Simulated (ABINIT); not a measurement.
# TiTeS (P3m1) in ABINIT: single point with LDA

Aim: the single point of TiTeS with LDA.

All numbers are computed with ABINIT 10.8.3 (patched build); they aren't measurements. Logs are shortened: lines on timing, memory, paths and dates and some standing lists are left out, and cuts for length are marked. The log counts tension as positive stress, the text compression.

## Step 1: Starting point

Symmetry: P3m1, No. 156, trigonal system. The conventional cell has a = 3.604 Å, b = 3.604 Å, c = 6.526 Å, α = 90.00°, β = 90.00°, γ = 120.00°. Te (site symmetry 3m) is surrounded by 3 Ti at 2.80 Å. Ti (site symmetry 3m) is surrounded by 3 S at 2.41 Å. S (site symmetry 3m) has 3 Ti at 2.41 Å as nearest neighbours.

The cell comes from a database or a generator and needn't be the stable form of this composition.

## Step 2: Single point, LDA

run.abi

```
# Pseudopotentials
pp_dirpath "./"
pseudos "Te.upf, Ti.upf, S.upf"

# Structure
acell 6.8096304141 6.8096304141 12.3315710623
rprim
     1.0000000000     0.0000000000     0.0000000000
    -0.5000000000     0.8660254038     0.0000000000
     0.0000000000     0.0000000000     1.0000000000
ntypat 3
znucl 52 22 16
natom 3
typat 1 2 3
xred
     0.0000000000     0.0000000000     0.7470097000
     0.3333333333     0.6666666667     0.0332652300
     0.6666666667     0.3333333333     0.2197240700

# Plane-wave basis
ecut 1170.089609 eV

# k points
kptopt 1
ngkpt 7 7 3
nshiftk 1
shiftk 0.0 0.0 0.0

# Exchange and correlation
ixc 7

# Bands and occupations
nband 26
occopt 3
tsmear 0.00183747

# SCF cycle
nstep 100
tolvrs 1.0e-10

# Output
iomode 3
prtwf 0
prtden 0
prteig 0
prtebands 0
enunit 1
```

Potentials or basis: PseudoDojo NC SR LDA v0.4 stringent.

Started as:

```bash
$ abinit run.abi > log 2>&1
```

run.abo:

```text
.Version 10.8.3 of ABINIT
 Symmetries : space group P3 m 1 (#156); Bravais hP (primitive hexag.)
================================================================================
 Values of the parameters that define the memory need of the present run
     intxc =       0    ionmov =       0      iscf =       7    lmnmax =       6
     lnmax =       6     mgfft =      75  mpssoang =       3    mqgrid =    3641
     natom =       3  nloc_mem =       1    nspden =       1   nspinor =       1
    nsppol =       1      nsym =       6    n1xccc =    2501    ntypat =       3
    occopt =       3   xclevel =       1
       mpw =        6694          nfft =      151875          nkpt =          20
================================================================================
================================================================================

--------------------------------------------------------------------------------
------------- Echo of variables that govern the present computation ------------
--------------------------------------------------------------------------------
 -outvars: echo values of preprocessed input variables --------
            acell      6.8096304141E+00  6.8096304141E+00  1.2331571062E+01 Bohr
              amu      1.27600000E+02  4.78800000E+01  3.20660000E+01
             ecut      4.30000000E+01 Hartree
           enunit           1
              ixc           7
         kptrlatt        7    0    0      0    7    0      0    0    3
          kptrlen      3.69947132E+01
            natom           3
            nband          26
            ngfft          45      45      75
             nkpt          20
            nstep         100
             nsym           6
           ntypat           3
           occopt           3
           prtden           0
        prtebands           0
           prteig           0
            prtwf           0
            rprim      1.0000000000E+00  0.0000000000E+00  0.0000000000E+00
                      -5.0000000000E-01  8.6602540380E-01  0.0000000000E+00
                       0.0000000000E+00  0.0000000000E+00  1.0000000000E+00
          spgroup         156
           tolvrs      1.00000000E-10
           tsmear      1.83747000E-03 Hartree
            typat      1  2  3
           xangst      0.0000000000E+00  0.0000000000E+00  4.8746763213E+00
                       9.8388946690E-17  2.0804824037E+00  2.1707513169E-01
                       1.8017506137E+00  1.0402412018E+00  1.4338283978E+00
            xcart      0.0000000000E+00  0.0000000000E+00  9.2118031998E+00
                       1.8592816306E-16  3.9315419527E+00  4.1021254765E-01
                       3.4048152070E+00  1.9657709764E+00  2.7095429833E+00
             xred      0.0000000000E+00  0.0000000000E+00  7.4700970000E-01
                       3.3333333333E-01  6.6666666667E-01  3.3265230000E-02
                       6.6666666667E-01  3.3333333333E-01  2.1972407000E-01
            znucl       52.00000   22.00000   16.00000

================================================================================

 chkinp: Checking input parameters for consistency.

================================================================================
== DATASET  1 ==================================================================

--- !DatasetInfo
iteration_state: {dtset: 1, }
dimensions: {natom: 3, nkpt: 20, mband: 26, nsppol: 1, nspinor: 1, nspden: 1, mpw: 6694, }
cutoff_energies: {ecut:  43.0, pawecutdg:  -1.0, }
electrons: {nelect:   4.20000000E+01, charge:   0.00000000E+00, occopt:   3.00000000E+00, tsmear:   1.83747000E-03, }
meta: {optdriver: 0, ionmov: 0, optcell: 0, iscf: 7, paral_kgb: 0, }
...

 Exchange-correlation functional for the present dataset will be:
  LDA: Perdew-Wang 92 LSD fit to Ceperley-Alder data - ixc=7
  J.P.Perdew and Y.Wang, PRB 45, 13244 (1992)

 Real(R)+Recip(G) space primitive vectors, cartesian coordinates (Bohr,Bohr^-1):
 R(1)=  6.8096304  0.0000000  0.0000000  G(1)=  0.1468508  0.0847844  0.0000000
 R(2)= -3.4048152  5.8973129  0.0000000  G(2)=  0.0000000  0.1695688  0.0000000
 R(3)=  0.0000000  0.0000000 12.3315711  G(3)=  0.0000000  0.0000000  0.0810927
 Unit cell volume ucvol=  4.9521766E+02 bohr^3
 Angles (23,13,12)=  9.00000000E+01  9.00000000E+01  1.20000000E+02 degrees

 getcut: wavevector=  0.0000  0.0000  0.0000  ngfft=  45  45  75
         ecut(hartree)=     43.000   => boxcut(ratio)=   2.03289

--- Pseudopotential description ------------------------------------------------
- pspini: atom type   1  psp file is ./Te.upf
12 -1012 2 -1 1278                            pspcod,pspxc,lmax,lloc,mmax
     nproj     2     2     2

- pspini: atom type   2  psp file is ./Ti.upf
12 -1012 2 -1 1568                            pspcod,pspxc,lmax,lloc,mmax
     nproj     2     2     2

- pspini: atom type   3  psp file is ./S.upf
12 -1012 2 -1 1132                            pspcod,pspxc,lmax,lloc,mmax
     nproj     2     2     2

   2.22178811E+03                                ecore*ucvol(ha*bohr**3)
--------------------------------------------------------------------------------

================================================================================

--- !BeginCycle
iteration_state: {dtset: 1, }
solver: {iscf: 7, nstep: 100, nline: 4, wfoptalg: 0, }
tolerances: {tolvrs: 1.00E-10, }
...

     iter   Etot(hartree)      deltaE(h)  residm     vres2
 ETOT  1  -350.80676294665    -3.508E+02 6.505E-01 1.048E+03
 ETOT  2  -344.08289107849     6.724E+00 1.524E-01 9.271E+04
 ETOT  3  -351.43214037699    -7.349E+00 1.761E-02 6.544E+02
 ETOT  4  -351.46191767755    -2.978E-02 1.290E-03 3.656E+02
 ETOT  5  -351.47966701129    -1.775E-02 2.456E-04 3.652E+01
 ETOT  6  -351.48168451342    -2.018E-03 1.236E-04 1.215E+01
 ETOT  7  -351.48225531442    -5.708E-04 1.879E-05 3.334E+00
 ETOT  8  -351.48245265709    -1.973E-04 2.409E-05 4.047E-02
 ETOT  9  -351.48245528589    -2.629E-06 3.088E-06 7.779E-03
 ETOT 10  -351.48245563651    -3.506E-07 1.412E-06 5.293E-05
 ETOT 11  -351.48245563863    -2.114E-09 3.925E-07 1.118E-06
 ETOT 12  -351.48245563864    -1.705E-11 1.287E-07 5.211E-07
 ETOT 13  -351.48245563867    -2.865E-11 5.428E-08 3.435E-09
 ETOT 14  -351.48245563868    -1.108E-11 1.752E-08 1.625E-10
 ETOT 15  -351.48245563868     6.480E-12 7.666E-09 2.346E-11

 At SCF step   15       vres2   =  2.35E-11 < tolvrs=  1.00E-10 =>converged.

 Cartesian components of stress tensor (hartree/bohr^3)
  sigma(1 1)=  2.38726301E-04  sigma(3 2)=  0.00000000E+00
  sigma(2 2)=  2.38726301E-04  sigma(3 1)=  0.00000000E+00
  sigma(3 3)=  1.84921129E-04  sigma(2 1)=  0.00000000E+00

--- !ResultsGS
iteration_state: {dtset: 1, }
comment   : Summary of ground state results
lattice_vectors:
- [  6.8096304,   0.0000000,   0.0000000, ]
- [ -3.4048152,   5.8973129,   0.0000000, ]
- [  0.0000000,   0.0000000,  12.3315711, ]
lattice_lengths: [   6.80963,    6.80963,   12.33157, ]
lattice_angles: [ 90.000,  90.000, 120.000, ] # degrees, (23, 13, 12)
lattice_volume:   4.9521766E+02
convergence: {deltae:  6.480E-12, res2:  2.346E-11, residm:  7.666E-09, diffor: null, }
etotal    :  -3.51482456E+02
entropy   :   0.00000000E+00
fermie    :   2.24696267E-01
cartesian_stress_tensor: # hartree/bohr^3
- [  2.38726301E-04,   0.00000000E+00,   0.00000000E+00, ]
- [  0.00000000E+00,   2.38726301E-04,   0.00000000E+00, ]
- [  0.00000000E+00,   0.00000000E+00,   1.84921129E-04, ]
pressure_GPa:  -6.4959E+00
xred      :
- [  0.0000E+00,   0.0000E+00,   7.4701E-01, Te]
- [  3.3333E-01,   6.6667E-01,   3.3265E-02, Ti]
- [  6.6667E-01,   3.3333E-01,   2.1972E-01,  S]
cartesian_forces: # hartree/bohr
- [ -3.69056085E-28,   6.39223890E-28,   4.17719057E-03, ]
- [  4.21778383E-28,  -7.30541589E-28,   3.34717108E-03, ]
- [ -5.27222979E-29,   9.13176986E-29,  -7.52436165E-03, ]
force_length_stats: {min:   3.34717108E-03, max:   7.52436165E-03, mean:   5.01624110E-03, }
...

 Integrated electronic density in atomic spheres:
 ------------------------------------------------
 Atom  Sphere_radius  Integrated_density
    1        2.00000         19.95926755
    2        2.00000          9.47142798
    3        2.00000          3.90549207
================================================================================

 ----iterations are completed or convergence reached----

 Mean square residual over all n,k,spin=   31.286E-12; max=  76.660E-10
 reduced coordinates (array xred) for    3 atoms
       0.000000000000      0.000000000000      0.747009700000
       0.333333333333      0.666666666667      0.033265230000
       0.666666666667      0.333333333333      0.219724070000
 rms dE/dt=  3.7957E-02; max dE/dt=  9.2786E-02; dE/dt below (all hartree)
    1       0.000000000000     -0.000000000000     -0.051512075925
    2      -0.000000000000      0.000000000000     -0.041276631571
    3       0.000000000000     -0.000000000000      0.092786446753

 cartesian coordinates (angstrom) at end:
    1      0.00000000000000     0.00000000000000     4.87467632133850
    2      0.00000000000000     2.08048240368404     0.21707513169492
    3      1.80175061368451     1.04024120184202     1.43382839775323

 cartesian forces (hartree/bohr) at end:
    1     -0.00000000000000     0.00000000000000     0.00417719056915
    2      0.00000000000000    -0.00000000000000     0.00334717107665
    3     -0.00000000000000     0.00000000000000    -0.00752436164580
 frms,max,avg= 3.0780314E-03 7.5243616E-03   0.000E+00  0.000E+00  6.111E-08 h/b

 cartesian forces (eV/Angstrom) at end:
    1     -0.00000000000000     0.00000000000000     0.21479977545401
    2      0.00000000000000    -0.00000000000000     0.17211845707516
    3     -0.00000000000000     0.00000000000000    -0.38691823252917
 frms,max,avg= 1.5827874E-01 3.8691823E-01   0.000E+00  0.000E+00  3.142E-06 e/A
 length scales=  6.809630414100  6.809630414100 12.331571062300 bohr
              =  3.603501227369  3.603501227369  6.525586376373 angstroms
 Fermi (or HOMO) energy (eV) =   6.11430   Average Vxc (eV)= -10.25274
 Eigenvalues (   eV  ) for nkpt=  20  k points:
 kpt#   1, nband= 26, wtk=  0.00680, kpt=  0.0000  0.0000  0.0000 (reduced coord)
-152.56856 -102.79284 -102.79284 -102.72775  -50.98655  -30.33357  -30.33357  -30.27843
 -30.27843  -30.26009  -27.54076  -27.54076  -27.51514   -7.34751   -5.64469    0.90228
   3.05428    3.05428    5.08486    6.33955    6.33955    7.05554    7.05554    7.14403
   9.48807    9.48807
 prteigrs : prtvol=0 or 1, do not print more k-points.

--- !EnergyTerms
iteration_state     : {dtset: 1, }
comment             : Components of total free energy in Hartree
kinetic             :  1.21632788201835E+02
hartree             :  1.35782684277360E+02
xc                  : -4.83992476780719E+01
Ewald energy        : -1.59440459922537E+02
psp_core            :  4.48648803138737E+00
local_psp           : -3.91663809228549E+02
non_local_psp       : -1.38805573768971E+01
internal            : -3.51482113695473E+02
'-kT*entropy'       : -3.41943204864288E-04
total_energy        : -3.51482455638678E+02
total_energy_eV     : -9.56432485906995E+03
band_energy         : -5.42634515296498E+01
...

 Cartesian components of stress tensor (hartree/bohr^3)
  sigma(1 1)=  2.38726301E-04  sigma(3 2)=  0.00000000E+00
  sigma(2 2)=  2.38726301E-04  sigma(3 1)=  0.00000000E+00
  sigma(3 3)=  1.84921129E-04  sigma(2 1)=  0.00000000E+00

-Cartesian components of stress tensor (GPa)         [Pressure= -6.4959E+00 GPa]
- sigma(1 1)=  7.02357026E+00  sigma(3 2)=  0.00000000E+00
- sigma(2 2)=  7.02357025E+00  sigma(3 1)=  0.00000000E+00
- sigma(3 3)=  5.44056745E+00  sigma(2 1)=  0.00000000E+00

== END DATASET(S) ==============================================================
================================================================================

 -outvars: echo values of variables after computation  --------
            acell      6.8096304141E+00  6.8096304141E+00  1.2331571062E+01 Bohr
           etotal     -3.5148245564E+02
            fcart     -3.6905608510E-28  6.3922389023E-28  4.1771905692E-03
                       4.2177838297E-28 -7.3054158883E-28  3.3471710767E-03
                      -5.2722297872E-29  9.1317698604E-29 -7.5243616458E-03
            rprim      1.0000000000E+00  0.0000000000E+00  0.0000000000E+00
                      -5.0000000000E-01  8.6602540380E-01  0.0000000000E+00
                       0.0000000000E+00  0.0000000000E+00  1.0000000000E+00
           strten      2.3872630102E-04  2.3872630068E-04  1.8492112884E-04
                       0.0000000000E+00  0.0000000000E+00  0.0000000000E+00
           xangst      0.0000000000E+00  0.0000000000E+00  4.8746763213E+00
                       9.8388946690E-17  2.0804824037E+00  2.1707513169E-01
                       1.8017506137E+00  1.0402412018E+00  1.4338283978E+00
             xred      0.0000000000E+00  0.0000000000E+00  7.4700970000E-01
                       3.3333333333E-01  6.6666666667E-01  3.3265230000E-02
                       6.6666666667E-01  3.3333333333E-01  2.1972407000E-01
 Calculation completed.
```

It took 2.8 min on 1 thread of Arm Neoverse V2, shared host; peak memory 0.14 GiB.

Results:

```
Free energy                                           : -9564.3249 eV
Pressure                                              : -6.5 GPa
Largest force                                         : 0.387 eV/Å
Band gap on the k mesh                                : none (metal or under the smearing width)
Valence electrons inside the program's atomic spheres : Te 19.96; Ti 9.47; S 3.91
```

Forces on the atoms (eV/Å):
```
Te   0.000  0.000  0.215
Ti   0.000  0.000  0.172
S    0.000  0.000 -0.387
```

Stress tensor (GPa, compression positive):
```
-7.02  0.00  0.00
 0.00 -7.02  0.00
 0.00  0.00 -5.44
```
